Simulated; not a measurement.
# Sn³⁺ in [Kr] 4d10 5s1: an all-electron calculation

Aim: the levels, the sizes of the orbitals and the parts of the energy of the tin ion Sn3+.

Method: scalar-relativistic Kohn-Sham, LDA (Slater exchange, Perdew-Wang correlation), spin-polarised, spherical densities, finite nucleus; open shells are filled with parallel spins first. Code: a radial shooting solver on a logarithmic mesh, Libxc functionals.

**Measured values to compare with.**

NIST reports: ionisation energy of Sn³⁺ 40.74 ± 0.04 eV.

How close the calculation comes is told below.

## (1) What is computed

| Property | Result |
| --- | --- |
| element | tin (Z = 50) |
| charge | +3 |
| electrons | 47 |
| configuration | [Kr] 4d10 5s1 |
| nuclear rms radius | 4.6519 fm |

Outer shells as boxes (Hund's rule):

Sn³⁺
```
[Kr] core
4d [↑↓][↑↓][↑↓][↑↓][↑↓]
5s [↑ ]
```

In the logs a row gives level, spin channel, occupation and eigenvalue; Etot, Ekin, Encl (electron-nucleus), Eh (Hartree) and Exc are energies, all in hartree; err is the last residual, it the number of iterations.

## (2) Self-consistent calculation

Input:

```text
Z 50
configuration [Kr] 4d10 5s1 5p0 6s0
relativity scalar-relativistic
functional lda,pw
spin polarised
nucleus finite rms 4.6519 fm
c 137.035999084
```

The log of the run:

```text
1s      1   1.0000       -1066.04099786
2s      1   1.0000        -161.89908884
2p      1   3.0000        -145.54582084
3s      1   1.0000         -32.10641374
3p      1   3.0000         -26.76064432
3d      1   5.0000         -18.50282687
4s      1   1.0000          -6.00305996
4p      1   3.0000          -4.38234339
4d      1   5.0000          -2.03567184
5s      1   1.0000          -1.35712662
5p      1   0.0000          -1.01469457
6s      1   0.0000          -0.54435669
1s      2   1.0000       -1066.03900747
2s      2   1.0000        -161.89819126
2p      2   3.0000        -145.54486086
3s      2   1.0000         -32.10481903
3p      2   3.0000         -26.75903609
3d      2   5.0000         -18.50139251
4s      2   1.0000          -5.99968888
4p      2   3.0000          -4.37788722
4d      2   5.0000          -2.02541064
5s      2   0.0000          -1.31634424
5p      2   0.0000          -0.97444840
6s      2   0.0000          -0.53352713
Etot -6169.776317489286
Ekin 6439.760571193825
Encl -14873.581312379501
Eh 2422.6287592108847
Exc -158.58433551449394
err 5.758243448486304e-09
it 14
```

## (3) Orbitals and density

Sizes of the orbitals, from the radial functions (bohr):

```csv
level,occupation,energy (eV),<r>,outermost maximum (interpolated),90 % within,nodes
1s up,1,-29008,0.02908,0.0188,0.0522,0
1s down,1,-29008,0.02908,0.0188,0.0522,0
2s up,1,-4405.5,0.1256,0.106,0.194,1
2s down,1,-4405.5,0.1256,0.106,0.194,1
2p up,3,-3960.5,0.1096,0.0850,0.178,0
2p down,3,-3960.5,0.1096,0.0850,0.178,0
3s up,1,-873.66,0.3399,0.308,0.500,2
3s down,1,-873.62,0.3399,0.308,0.500,2
3p up,3,-728.19,0.3381,0.301,0.508,1
3p down,3,-728.15,0.3381,0.301,0.508,1
3d up,5,-503.49,0.3148,0.251,0.496,0
3d down,5,-503.45,0.3148,0.251,0.496,0
4s up,1,-163.35,0.8181,0.745,1.19,3
4s down,1,-163.26,0.8177,0.745,1.18,3
4p up,3,-119.25,0.8850,0.787,1.30,2
4p down,3,-119.13,0.8840,0.787,1.30,2
4d up,5,-55.393,1.085,0.886,1.68,1
4d down,5,-55.114,1.079,0.884,1.67,1
5s up,1,-36.929,2.105,1.89,3.02,4
5s down,0,-35.820,2.106,1.88,3.03,4
5p up,0,-27.611,2.446,2.19,3.53,3
5p down,0,-26.516,2.467,2.19,3.58,3
6s up,0,-14.813,4.385,4.21,6.18,5
6s down,0,-14.518,4.459,4.27,6.28,5
```

Radial density 4πr²ρ:

```
r (bohr)  4πr²ρ (e/bohr)
 0.00134           2.602
 0.00205           5.339
 0.00313           10.55
 0.00482           19.92
 0.00736           34.03
  0.0112           50.98
  0.0173           63.30
  0.0265           61.89
  0.0405           55.76
  0.0623           69.31
  0.0952           82.11
   0.146           61.29
   0.224           64.10
   0.342           54.83
   0.523           21.38
   0.806           23.47
    1.23           11.65
    1.88           2.491
    2.90          0.3227
    4.43         0.01087
```

Radial Coulomb (F) and exchange (G) integrals, eV:

| integral | shells | value |
| --- | --- | --- |
| F0 | 5s, 5s | 11.625 |
| F0 | 5s, 4d | 14.049 |
| G2 | 5s, 4d | 2.083 |
| F0 | 5s, 4p | 14.447 |
| G1 | 5s, 4p | 1.039 |
| F0 | 5s, 4s | 14.574 |
| G0 | 5s, 4s | 0.702 |
| F0 | 5s, 5p | 10.699 |
| G1 | 5s, 5p | 7.150 |
| F0 | 4d, 4d | 22.690 |

X-ray form factor f at sin θ/λ (1/Å): 0.05: 46.49, 0.15: 42.92, 0.25: 37.65, 0.4: 30.05, 0.6: 23.07, 1: 16.36, 1.5: 10.91.

## (4) What came out

```
                        quantity                   value
                    total energy     -6169.77632 hartree
exchange-correlation share of it                  2.57 %
                            −T/E                  1.0438
          highest occupied level       5s up, -36.929 eV
    most extended occupied level  5s up, <r> = 2.11 bohr
 radius at density 0.001 e/bohr³               3.31 bohr
    maxima of the radial density                       4
         ionisation energy, NIST         40.74 (exp.) eV
```

What this shows: The radial density shows 4 maxima for 5 occupied principal shells; where shells overlap, one shows as a shoulder or not at all. −T/E is 1.044: with relativity the kinetic term as defined here no longer equals −E. The top level binds by 36.929 eV, 91 % of the NIST ionisation energy of 40.74 eV. 

Cost: the run behind this took 0.26 s (wall time) on one thread (processor not recorded).
